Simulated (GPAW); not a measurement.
Runs of GPAW 26.7.0 on PbF2 (Fluorocronite). Symmetry: Fm-3m, No. 225, cubic system. Conventional cell: a = 5.927 Å, b = 5.927 Å, c = 5.927 Å, α = 90.00°, β = 90.00°, γ = 90.00°. Pb (site symmetry m-3m) is surrounded by 8 F at 2.57 Å. F (site symmetry -43m) is surrounded by 4 Pb at 2.57 Å. 

```csv
level,cell,target pressure,gap on the mesh (eV),pressure (GPa),relaxed volume (Å³/atom)
PBEsol+D3(BJ),relaxed,-,4.21,0.0,(a)
PBEsol,relaxed,-,4.22,0.1,16.76
PBEsol+D3,relaxed,-,4.22,0.2,16.63
PBEsol+D4,relaxed,-,4.22,0.0,16.61
PBEsol,relaxed to 10 GPa,10 GPa,4.15,10.0,-
PBEsol,relaxed to 5 GPa,5 GPa,4.19,4.9,-
PBEsol+D3(BJ)+ATM,relaxed,-,4.21,0.0,16.53
PBEsol,relaxed to 20 GPa,20 GPa,(b),20.0,-
PBEsol,relaxed to 30 GPa,30 GPa,3.95,30.1,-
PBEsol,relaxed to 2 GPa,2 GPa,4.21,2.0,-
```

Alike in all rows: task relaxation of cell and atoms; potentials or basis PAW data sets generated in the run's folder for this functional, pw; no spin polarisation; k mesh 8 × 8 × 8; cutoff (eV) 800; smearing fermi-dirac 0.05 eV.

Problem. Fill in the values left out.

Solution. (a) 16.50; (b) 4.08.

Caveats: the real-space grid changes only in steps as the cell moves; spin-orbit coupling is left out, which as a rule narrows the gap of such compounds by several tenths of an eV; the volume moved by over 15 % at a fixed basis, so the end points are rough (some runs).

A k mesh can miss the band edges, and the runs leave out spin-orbit coupling on Pb.

Runs at the PBE level aren't shown here.

Time and hardware: 10 timed runs behind this (inputs of 3 atoms) took 1.9 to 6 min of wall time each (median 2.5 min), on one thread of Arm Neoverse V1. Among them: PBEsol+D3 cell relaxation, 1.9 min; PBEsol+D3(BJ) cell relaxation, 2.5 min; PBEsol cell relaxation (6 runs), 1.9 to 3.1 min each; PBEsol+D4 cell relaxation, 6 min. This isn't a like-for-like benchmark. The hosts were shared with other jobs, which can slow a run.
